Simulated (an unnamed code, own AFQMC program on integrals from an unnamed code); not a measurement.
# ZrCH₆SO₃ (singlet): quantum Monte Carlo beside coupled cluster, def2-SVP

Aim: compute ZrCH₆SO₃ (singlet) with auxiliary-field quantum Monte Carlo on the same integrals as coupled cluster, and set the energies side by side.

Program: unnamed code, Gaussian basis, and an in-house AFQMC program on its integrals; all values are calculated. Level of theory: def2-SVP, frozen cores. These are calculated values, not measurements.

Plan: CCSD(T) on RHF; CCSD(T) on RHF; PBE (unrestricted); MP2 on RHF; PBE (unrestricted); r2SCAN (unrestricted); PBE0 (unrestricted); r2SCAN (unrestricted); B3LYP (unrestricted); wB97M-V (unrestricted); PBE0 (unrestricted); B2PLYP (unrestricted); B3LYP (unrestricted); wB97M-V (unrestricted); B2PLYP (unrestricted); Phaseless AFQMC, CISD trial on RHF; UHF.

1 further run of the same task is left out (it didn't finish).

**1. What is computed**

The geometry is a PBE0/def2-SVP stationary point (not a proven minimum). No spin-orbit coupling is included. Elements past krypton take def2 core potentials.

12 atoms, charge 0, spin multiplicity 1.

Atoms are counted from 1 here; the program's logs count them from 0.

Bond lengths: C1–O2 1.383 Å, C1–H7 1.105 Å, C1–H8 1.105 Å, C1–H9 1.105 Å, O2–Zr3 1.914 Å, Zr3–O4 1.918 Å, Zr3–O5 1.914 Å, Zr3–S6 2.488 Å, O4–H10 0.956 Å, O5–H11 0.956 Å, S6–H12 1.354 Å. Angles: O2–C1–H7 111.1°, O2–C1–H8 111.1°, O2–C1–H9 110.8°, H7–C1–H8 107.9°, H7–C1–H9 107.9°, H8–C1–H9 107.8°, C1–O2–Zr3 178.8°, O2–Zr3–O4 108.5°, O2–Zr3–O5 111.4°, O2–Zr3–S6 108.8°, O4–Zr3–O5 113.3°, O4–Zr3–S6 109.2°, O5–Zr3–S6 105.5°, Zr3–O4–H10 175.2°, Zr3–O5–H11 170.7°, Zr3–S6–H12 92.7°.

**2. CCSD(T) on RHF**

The input, in.yaml:

```yaml
crystal:
  periodic: [false, false, false]
  atoms:
    - {symbol: C, position_ang: [0.019901, -1.529127, 1.719568]}
    - {symbol: O, position_ang: [-0.023194, -0.640840, 0.660830]}
    - {symbol: Zr, position_ang: [-0.100551, 0.561168, -0.826665]}
    - {symbol: O, position_ang: [1.692017, 0.961015, -1.378736]}
    - {symbol: O, position_ang: [-1.189227, -0.140509, -2.236475]}
    - {symbol: S, position_ang: [-1.221884, 2.662208, -0.105003]}
    - {symbol: H, position_ang: [1.054370, -1.863309, 1.916829]}
    - {symbol: H, position_ang: [-0.593283, -2.424609, 1.513558]}
    - {symbol: H, position_ang: [-0.366867, -1.060214, 2.641784]}
    - {symbol: H, position_ang: [2.578153, 1.100697, -1.707811]}
    - {symbol: H, position_ang: [-1.630152, -0.606655, -2.945399]}
    - {symbol: H, position_ang: [-0.219262, 2.980174, 0.747521]}
basis:
  gaussian: {orbitals: def2-SVP}
magnetization: {spin_polarized: false}
correlation: {method: ccsd_t, electrons: outside_noble_gas, hamiltonian_folder: ham}
```

Launch:

```console
> dft run in.yaml --threads 1 --pin off --events-out ev --progress --plain --max-ram 16896MiB --backend cuda --devices 0, --max-vram 18GiB
```

Standard output:

```text
Functional definition: HF
  name "HF"
  cite "Fock, Z. Phys. 61, 126 (1930) doi:10.1007/BF01340294"
  parent pbe
  exchange = exact_x
  correlation = 0
1335 factors; integrals over basis functions are off by at most 1.2e-3 eV
mean field evaluation 1: about -19310.6223 eV, gradient 6.1e1 eV
mean field evaluation 2: about -19310.7545 eV, gradient 6.1e1 eV
mean field evaluation 4: about -19317.8821 eV, gradient 3.7e0 eV
mean field evaluation 8: about -19317.9586 eV, gradient 2.8e-1 eV
mean field evaluation 16: about -19310.6225 eV, gradient 6.1e1 eV
mean field -19317.95903822 eV, -709.9219004717 hartree, gradient 2.3e-6 eV, S^2 0.000000; 0 other end points of the search recorded, 0 dependent functions left out
13 core orbitals not correlated: weight in the atoms' cores, before any rotation towards them, 0.939 or more for the frozen orbitals, at most 0.051 for the correlated occupied ones
reference -19317.95903822 eV, -709.9219004717 hartree; 19, 19 occupied and 103, 103 virtual orbitals, 1335 factors
second order -25.62717057 eV of doubles, -0.00000000 eV of singles
cycle   1  -25.72625416 eV  change   -9.9e-2 eV  update   1.6e-1
cycle   2  -26.41828832 eV  change   -6.9e-1 eV  update   5.5e-2
cycle   3  -26.65288536 eV  change   -2.3e-1 eV  update   2.8e-2
cycle   4  -26.64641160 eV  change    6.5e-3 eV  update   6.2e-3
cycle   5  -26.64013351 eV  change    6.3e-3 eV  update   2.3e-3
cycle   6  -26.64064360 eV  change   -5.1e-4 eV  update   7.5e-4
cycle   7  -26.64031410 eV  change    3.3e-4 eV  update   2.5e-4
cycle   8  -26.64016723 eV  change    1.5e-4 eV  update   8.1e-5
cycle   9  -26.64019110 eV  change   -2.4e-5 eV  update   3.2e-5
perturbative correction -0.76053711 eV, -0.0279492232 hartree
Total energy: -19345.35976643 eV, -710.9288586604 hartree
```

Wall time 2.2 s (1 × NVIDIA H100 80GB HBM3 with 1 thread of AMD EPYC 7R13 (Zen 3), shared host); peak host memory 0.81 GiB.

From the report: correlation -27.4007 eV; T1 0.018; largest double amplitude 0.02.

This run also writes the integrals to the folder ham.

**3. CCSD(T) on RHF**

in.yaml: that of step 2 with these lines changed.

```diff
@@ -16,4 +16,4 @@
 basis:
-  gaussian: {orbitals: def2-SVP}
+  gaussian: {orbitals: def2-TZVPP}
 magnetization: {spin_polarized: false}
-correlation: {method: ccsd_t, electrons: outside_noble_gas, hamiltonian_folder: ham}
+correlation: {method: ccsd_t, electrons: outside_noble_gas}
```

Same command.

Standard output, shortened:

```text
Functional definition: HF
  name "HF"
  cite "Fock, Z. Phys. 61, 126 (1930) doi:10.1007/BF01340294"
  parent pbe
[...]
1881 factors; integrals over basis functions are off by at most 1.1e-3 eV
[...]
mean field -19330.86024145 eV, -710.3960109458 hartree, gradient 2.1e-6 eV, S^2 0.000000; 0 other end points of the search recorded, 0 dependent functions left out
13 core orbitals not correlated: weight in the atoms' cores, before any rotation towards them, 0.930 or more for the frozen orbitals, at most 0.059 for the correlated occupied ones
reference -19330.86024145 eV, -710.3960109458 hartree; 19, 19 occupied and 274, 274 virtual orbitals, 1881 factors
second order -32.70039278 eV of doubles, -0.00000000 eV of singles
cycle   1  -32.38764118 eV  change    3.1e-1 eV  update   1.6e-1
[...]
cycle   9  -33.40706272 eV  change   -4.1e-5 eV  update   3.9e-5
perturbative correction -1.39858594 eV, -0.0513970854 hartree
Total energy: -19365.66589011 eV, -711.6750949419 hartree
```

It took 4.3 s on 1 × NVIDIA H100 80GB HBM3 with 1 thread of AMD EPYC 7R13 (Zen 3), shared host; peak host memory 0.89 GiB.

From the report: correlation -34.8056 eV; T1 0.016; largest double amplitude 0.03.

**4. PBE (unrestricted)**

in.yaml: that of step 3 with these lines changed.

```diff
@@ -16,4 +16,5 @@
 basis:
-  gaussian: {orbitals: def2-TZVPP}
-magnetization: {spin_polarized: false}
-correlation: {method: ccsd_t, electrons: outside_noble_gas}
+  gaussian: {orbitals: def2-SVP}
+magnetization: {spin_polarized: true, initial_magnetization: 0}
+hamiltonian: {xc: {name: PBE}}
+output: {orbitals: {seedname: orbitals}}
```

Launch:

```console
> dft run in.yaml --threads 1 --pin off --events-out ev --progress --plain --max-ram 5632MiB --backend cpu
```

Standard output:

```text
Functional definition: PBE
  name "PBE"
  cite "Perdew, Burke & Ernzerhof, Phys. Rev. Lett. 77, 3865 (1996) doi:10.1103/PhysRevLett.77.3865"
  parent pbe
  parameter kappa = 0.804
  parameter beta = 0.06672455060314922
  exchange = pbe_x(kappa = kappa, mu = beta*pi^2/3)
  correlation = pbe_c(beta = beta)
1418 factors; their error is unknown
mean field evaluation 1: about -19358.5173 eV, gradient 7.0e1 eV
mean field evaluation 2: about -19128.2894 eV, gradient 2.2e2 eV
mean field evaluation 4: about -19375.9965 eV, gradient 1.6e1 eV
mean field evaluation 8: about -19377.0543 eV, gradient 2.0e-1 eV
mean field evaluation 16: about -19377.0072 eV, gradient 2.2e-3 eV
mean field -19377.00716708 eV, -712.0918791830 hartree, gradient 1.8e-5 eV, S^2 0.000000; 0 other end points of the search recorded, 0 dependent functions left out
reference -19377.00725608 eV, -712.0918824535 hartree; 32, 32 occupied and 103, 103 virtual orbitals, 1418 factors
Total energy: -19377.00725608 eV, -712.0918824535 hartree
```

Wall time 7 s (1 thread of AMD EPYC 7R13 (Zen 3), shared host); peak memory 0.72 GiB.

From the report: ⟨S²⟩ of the determinant 0.000 (pure singlet: 0.00).

**5. MP2 on RHF**

in.yaml: that of step 4 with these lines changed.

```diff
@@ -16,5 +16,4 @@
 basis:
-  gaussian: {orbitals: def2-SVP}
-magnetization: {spin_polarized: true, initial_magnetization: 0}
-hamiltonian: {xc: {name: PBE}}
-output: {orbitals: {seedname: orbitals}}
+  gaussian: {orbitals: "def2-QZVPP.json"}
+magnetization: {spin_polarized: false}
+correlation: {method: mp2, electrons: outside_noble_gas}
```

Launch:

```console
> dft run in.yaml --threads 1 --pin off --events-out ev --progress --plain --max-ram 16896MiB --backend cuda --devices 0, --max-vram 18GiB
```

Standard output:

```text
Functional definition: HF
  name "HF"
  cite "Fock, Z. Phys. 61, 126 (1930) doi:10.1007/BF01340294"
  parent pbe
  exchange = exact_x
  correlation = 0
3415 factors; integrals over basis functions are off by at most 8.1e-4 eV
mean field evaluation 1: about -19322.9275 eV, gradient 7.0e1 eV
mean field evaluation 2: about -19323.0860 eV, gradient 7.0e1 eV
mean field evaluation 4: about -19331.5439 eV, gradient 4.3e0 eV
mean field evaluation 8: about -19331.6315 eV, gradient 4.1e-1 eV
mean field evaluation 16: about -19331.6326 eV, gradient 1.6e-6 eV
mean field -19331.63259505 eV, -710.4243944169 hartree, gradient 1.6e-6 eV, S^2 0.000000; 0 other end points of the search recorded, 0 dependent functions left out
13 core orbitals not correlated: weight in the atoms' cores, before any rotation towards them, 0.929 or more for the frozen orbitals, at most 0.060 for the correlated occupied ones
reference -19331.63259505 eV, -710.4243944169 hartree; 19, 19 occupied and 527, 527 virtual orbitals, 3415 factors
second order -35.19160237 eV of doubles, -0.00000000 eV of singles
Total energy: -19366.82419742 eV, -711.7176619501 hartree
```

Run time: 4.3 s. Hardware: 1 × NVIDIA H100 80GB HBM3 with 1 thread of AMD EPYC 7R13 (Zen 3), shared host; peak host memory 1.2 GiB.

**6. PBE (unrestricted)**

in.yaml: that of step 5 with these lines changed.

```diff
@@ -16,4 +16,5 @@
 basis:
-  gaussian: {orbitals: "def2-QZVPP.json"}
-magnetization: {spin_polarized: false}
-correlation: {method: mp2, electrons: outside_noble_gas}
+  gaussian: {orbitals: def2-TZVP}
+magnetization: {spin_polarized: true, initial_magnetization: 0}
+hamiltonian: {xc: {name: PBE}}
+output: {orbitals: {seedname: orbitals}}
```

Same command.

Standard output:

```text
Functional definition: PBE
  name "PBE"
  cite "Perdew, Burke & Ernzerhof, Phys. Rev. Lett. 77, 3865 (1996) doi:10.1103/PhysRevLett.77.3865"
  parent pbe
  parameter kappa = 0.804
  parameter beta = 0.06672455060314922
  exchange = pbe_x(kappa = kappa, mu = beta*pi^2/3)
  correlation = pbe_c(beta = beta)
1479 factors; their error is unknown
mean field evaluation 1: about -19366.3802 eV, gradient 8.2e1 eV
mean field evaluation 2: about -19105.2277 eV, gradient 2.4e2 eV
mean field evaluation 4: about -19387.7323 eV, gradient 2.2e1 eV
mean field evaluation 8: about -19389.6401 eV, gradient 5.2e-1 eV
mean field evaluation 16: about -19389.6231 eV, gradient 2.6e-3 eV
mean field -19389.62313228 eV, -712.5555073527 hartree, gradient 1.7e-5 eV, S^2 0.000000; 0 other end points of the search recorded, 0 dependent functions left out
reference -19389.62321621 eV, -712.5555104370 hartree; 32, 32 occupied and 205, 205 virtual orbitals, 1479 factors
Total energy: -19389.62321621 eV, -712.5555104370 hartree
```

Run time: 2.2 s. Hardware: 1 × NVIDIA H100 80GB HBM3 with 1 thread of AMD EPYC 7R13 (Zen 3), shared host; peak host memory 0.89 GiB.

From the report: ⟨S²⟩ of the determinant 0.000 (pure singlet: 0.00).

**7. r2SCAN (unrestricted)**

in.yaml: that of step 6 with these lines changed.

```diff
@@ -18,3 +18,2 @@
 magnetization: {spin_polarized: true, initial_magnetization: 0}
-hamiltonian: {xc: {name: PBE}}
-output: {orbitals: {seedname: orbitals}}
+hamiltonian: {xc: {name: r2SCAN}}
```

The command is unchanged.

Standard output:

```text
Functional definition: r2SCAN
  name "r2SCAN"
  cite "Furness, Kaplan, Ning, Perdew & Sun, J. Phys. Chem. Lett. 11, 8208 (2020) doi:10.1021/acs.jpclett.0c02405"
  cite "Furness, Kaplan, Ning, Perdew & Sun, J. Phys. Chem. Lett. 11, 9248 (2020) doi:10.1021/acs.jpclett.0c03077"
  parent r2scan
  parameter k0 = 0.174
  parameter k1 = 0.065
  parameter a1 = 4.9479
  exchange = r2scan_x(k0 = k0, k1 = k1, a1 = a1)
  correlation = r2scan_c
1479 factors; their error is unknown
mean field evaluation 1: about -19378.2635 eV, gradient 7.6e1 eV
mean field evaluation 2: about -19229.6683 eV, gradient 2.0e2 eV
mean field evaluation 4: about -19397.1410 eV, gradient 1.5e1 eV
mean field evaluation 8: about -19398.2343 eV, gradient 2.2e-1 eV
mean field evaluation 16: about -19398.2153 eV, gradient 7.2e-4 eV
mean field -19398.21525352 eV, -712.8712619844 hartree, gradient 6.5e-6 eV, S^2 0.000000; 0 other end points of the search recorded, 0 dependent functions left out
reference -19398.21528868 eV, -712.8712632766 hartree; 32, 32 occupied and 205, 205 virtual orbitals, 1479 factors
Total energy: -19398.21528868 eV, -712.8712632766 hartree
```

Wall time 3.1 s (1 × NVIDIA H100 80GB HBM3 with 1 thread of AMD EPYC 7R13 (Zen 3), shared host); peak host memory 0.99 GiB.

From the report: ⟨S²⟩ of the determinant 0.000 (pure singlet: 0.00).

**8. PBE0 (unrestricted)**

in.yaml: that of step 7 with these lines changed.

```diff
@@ -18,2 +18,3 @@
 magnetization: {spin_polarized: true, initial_magnetization: 0}
-hamiltonian: {xc: {name: r2SCAN}}
+hamiltonian: {xc: {name: PBE0}}
+output: {orbitals: {seedname: orbitals}}
```

The command is unchanged.

Standard output:

```text
Functional definition: PBE0
  name "PBE0"
  cite "Adamo & Barone, J. Chem. Phys. 110, 6158 (1999) doi:10.1063/1.478522"
  cite "Perdew, Burke & Ernzerhof, Phys. Rev. Lett. 77, 3865 (1996) doi:10.1103/PhysRevLett.77.3865"
  parent pbe
  parameter a = 0.25
  parameter kappa = 0.804
  parameter beta = 0.06672455060314922
  exchange = (1 - a)*pbe_x(kappa = kappa, mu = beta*pi^2/3) + a*exact_x
  correlation = pbe_c(beta = beta)
1567 factors; their error is unknown
mean field evaluation 1: about -19373.2797 eV, gradient 7.0e1 eV
mean field evaluation 2: about -19307.4113 eV, gradient 1.5e2 eV
mean field evaluation 4: about -19389.4928 eV, gradient 7.0e0 eV
mean field evaluation 8: about -19389.7184 eV, gradient 3.3e-1 eV
mean field evaluation 16: about -19389.7745 eV, gradient 9.2e-4 eV
mean field -19389.77445596 eV, -712.5610683952 hartree, gradient 1.2e-5 eV, S^2 0.000000; 0 other end points of the search recorded, 0 dependent functions left out
reference -19389.77451626 eV, -712.5610706115 hartree; 32, 32 occupied and 205, 205 virtual orbitals, 1567 factors
Total energy: -19389.77451626 eV, -712.5610706115 hartree
```

It took 2.5 s on 1 × NVIDIA H100 80GB HBM3 with 1 thread of AMD EPYC 7R13 (Zen 3), shared host; peak host memory 0.89 GiB.

From the report: ⟨S²⟩ of the determinant 0.000 (pure singlet: 0.00).

**9. r2SCAN (unrestricted)**

in.yaml: that of step 8 with these lines changed.

```diff
@@ -16,5 +16,4 @@
 basis:
-  gaussian: {orbitals: def2-TZVP}
+  gaussian: {orbitals: def2-SVP}
 magnetization: {spin_polarized: true, initial_magnetization: 0}
-hamiltonian: {xc: {name: PBE0}}
-output: {orbitals: {seedname: orbitals}}
+hamiltonian: {xc: {name: r2SCAN}}
```

Launch:

```console
> dft run in.yaml --threads 1 --pin off --events-out ev --progress --plain --max-ram 5632MiB --backend cpu
```

Standard output:

```text
Functional definition: r2SCAN
  name "r2SCAN"
  cite "Furness, Kaplan, Ning, Perdew & Sun, J. Phys. Chem. Lett. 11, 8208 (2020) doi:10.1021/acs.jpclett.0c02405"
  cite "Furness, Kaplan, Ning, Perdew & Sun, J. Phys. Chem. Lett. 11, 9248 (2020) doi:10.1021/acs.jpclett.0c03077"
  parent r2scan
  parameter k0 = 0.174
  parameter k1 = 0.065
  parameter a1 = 4.9479
  exchange = r2scan_x(k0 = k0, k1 = k1, a1 = a1)
  correlation = r2scan_c
1418 factors; their error is unknown
mean field evaluation 1: about -19369.6385 eV, gradient 6.6e1 eV
mean field evaluation 2: about -19250.4896 eV, gradient 1.8e2 eV
mean field evaluation 4: about -19385.0504 eV, gradient 1.0e1 eV
mean field evaluation 8: about -19385.6413 eV, gradient 1.3e-1 eV
mean field evaluation 16: about -19385.5951 eV, gradient 7.2e-4 eV
mean field -19385.59510786 eV, -712.4074801855 hartree, gradient 1.8e-5 eV, S^2 0.000000; 0 other end points of the search recorded, 0 dependent functions left out
reference -19385.59516024 eV, -712.4074821106 hartree; 32, 32 occupied and 103, 103 virtual orbitals, 1418 factors
Total energy: -19385.59516024 eV, -712.4074821106 hartree
```

Wall time 15 s (1 thread of AMD EPYC 7R13 (Zen 3), shared host); peak memory 0.72 GiB.

From the report: ⟨S²⟩ of the determinant 0.000 (pure singlet: 0.00).

**10. B3LYP (unrestricted)**

in.yaml: that of step 9 with these lines changed.

```diff
@@ -16,4 +16,4 @@
 basis:
-  gaussian: {orbitals: def2-SVP}
+  gaussian: {orbitals: def2-TZVP}
 magnetization: {spin_polarized: true, initial_magnetization: 0}
-hamiltonian: {xc: {name: r2SCAN}}
+hamiltonian: {xc: {name: B3LYP}}
```

Launch:

```console
> dft run in.yaml --threads 1 --pin off --events-out ev --progress --plain --max-ram 16896MiB --backend cuda --devices 0, --max-vram 18GiB
```

Standard output, shortened:

```text
Functional definition: B3LYP
  name "B3LYP"
  cite "Stephens, Devlin, Chabalowski & Frisch, J. Phys. Chem. 98, 11623 (1994) doi:10.1021/j100096a001"
  cite "Becke, Phys. Rev. A 38, 3098 (1988) doi:10.1103/PhysRevA.38.3098"
  cite "Lee, Yang & Parr, Phys. Rev. B 37, 785 (1988) doi:10.1103/PhysRevB.37.785"
  cite "Vosko, Wilk & Nusair, Can. J. Phys. 58, 1200 (1980) doi:10.1139/p80-159"
[...]
1523 factors; their error is unknown
[...]
mean field -19403.01924750 eV, -713.0478055067 hartree, gradient 3.2e-5 eV, S^2 0.000000; 0 other end points of the search recorded, 0 dependent functions left out
reference -19403.01961965 eV, -713.0478191829 hartree; 32, 32 occupied and 205, 205 virtual orbitals, 1523 factors
Total energy: -19403.01961965 eV, -713.0478191829 hartree
```

Run time: 2.8 s. Hardware: 1 × NVIDIA H100 80GB HBM3 with 1 thread of AMD EPYC 7R13 (Zen 3), shared host; peak host memory 0.89 GiB.

From the report: ⟨S²⟩ of the determinant 0.000 (pure singlet: 0.00).

**11. wB97M-V (unrestricted)**

in.yaml: that of step 10 with these lines changed.

```diff
@@ -18,2 +18,3 @@
 magnetization: {spin_polarized: true, initial_magnetization: 0}
-hamiltonian: {xc: {name: B3LYP}}
+hamiltonian: {xc: {name: wB97M-V}}
+output: {orbitals: {seedname: orbitals}}
```

The command is unchanged.

Standard output, shortened:

```text
Functional definition: wB97M-V
  name "wB97M-V"
  cite "Mardirossian & Head-Gordon, J. Chem. Phys. 144, 214110 (2016) doi:10.1063/1.4952647"
  cite "Becke, J. Chem. Phys. 107, 8554 (1997) doi:10.1063/1.475007"
  cite "Vydrov & Van Voorhis, J. Chem. Phys. 133, 244103 (2010) doi:10.1063/1.3521275"
  # Of w^i u^j: cxij and so on, Table III.
[...]
  gx(w, u) = 1 - cx + cx01*u + cx10*w
  gss(w, u) = css00 + css04*u^4 + css10*w + css20*w^2 + css43*w^4*u^3
  gos(w, u) = cos00 + cos10*w + (cos20 + cos21*u)*w^2 + (cos60 + cos61*u)*w^6
[...]
      + integral(e_c_pw_mod_opposite_spin*gos(b97_w_opposite, b97_u_opposite)) + vv10(b, c)
1513 factors; their error is unknown
386 factors; integrals over basis functions are off by at most 9.8e-6 eV
[...]
mean field -19396.46140988 eV, -712.8068094194 hartree, gradient 6.1e-5 eV, S^2 0.000000; 0 other end points of the search recorded, 0 dependent functions left out
reference -19396.46150439 eV, -712.8068128926 hartree; 32, 32 occupied and 205, 205 virtual orbitals, 1513 factors
Total energy: -19396.46150439 eV, -712.8068128926 hartree
```

Wall time 5.5 s (1 × NVIDIA H100 80GB HBM3 with 1 thread of AMD EPYC 7R13 (Zen 3), shared host); peak host memory 1.2 GiB.

From the report: ⟨S²⟩ of the determinant 0.000 (pure singlet: 0.00).

**12. PBE0 (unrestricted)**

in.yaml: that of step 11 with these lines changed.

```diff
@@ -16,5 +16,5 @@
 basis:
-  gaussian: {orbitals: def2-TZVP}
+  gaussian: {orbitals: def2-SVP}
 magnetization: {spin_polarized: true, initial_magnetization: 0}
-hamiltonian: {xc: {name: wB97M-V}}
+hamiltonian: {xc: {name: PBE0}}
 output: {orbitals: {seedname: orbitals}}
```

Launch:

```console
> dft run in.yaml --threads 1 --pin off --events-out ev --progress --plain --max-ram 5632MiB --backend cpu
```

Standard output:

```text
Functional definition: PBE0
  name "PBE0"
  cite "Adamo & Barone, J. Chem. Phys. 110, 6158 (1999) doi:10.1063/1.478522"
  cite "Perdew, Burke & Ernzerhof, Phys. Rev. Lett. 77, 3865 (1996) doi:10.1103/PhysRevLett.77.3865"
  parent pbe
  parameter a = 0.25
  parameter kappa = 0.804
  parameter beta = 0.06672455060314922
  exchange = (1 - a)*pbe_x(kappa = kappa, mu = beta*pi^2/3) + a*exact_x
  correlation = pbe_c(beta = beta)
1335 factors; integrals over basis functions are off by at most 1.2e-3 eV
mean field evaluation 1: about -19363.6001 eV, gradient 6.1e1 eV
mean field evaluation 2: about -19312.2847 eV, gradient 1.3e2 eV
mean field evaluation 4: about -19376.9318 eV, gradient 4.5e0 eV
mean field evaluation 8: about -19377.2792 eV, gradient 6.8e-1 eV
mean field evaluation 16: about -19377.2819 eV, gradient 4.4e-4 eV
mean field -19377.28190850 eV, -712.1019757440 hartree, gradient 6.1e-6 eV, S^2 0.000000; 0 other end points of the search recorded, 0 dependent functions left out
reference -19377.28197590 eV, -712.1019782210 hartree; 32, 32 occupied and 103, 103 virtual orbitals, 1335 factors
Total energy: -19377.28197590 eV, -712.1019782210 hartree
```

It took 9 s on 1 thread of AMD EPYC 7R13 (Zen 3), shared host; peak memory 0.72 GiB.

From the report: ⟨S²⟩ of the determinant 0.000 (pure singlet: 0.00).

(Continued in part 2 of 2.)
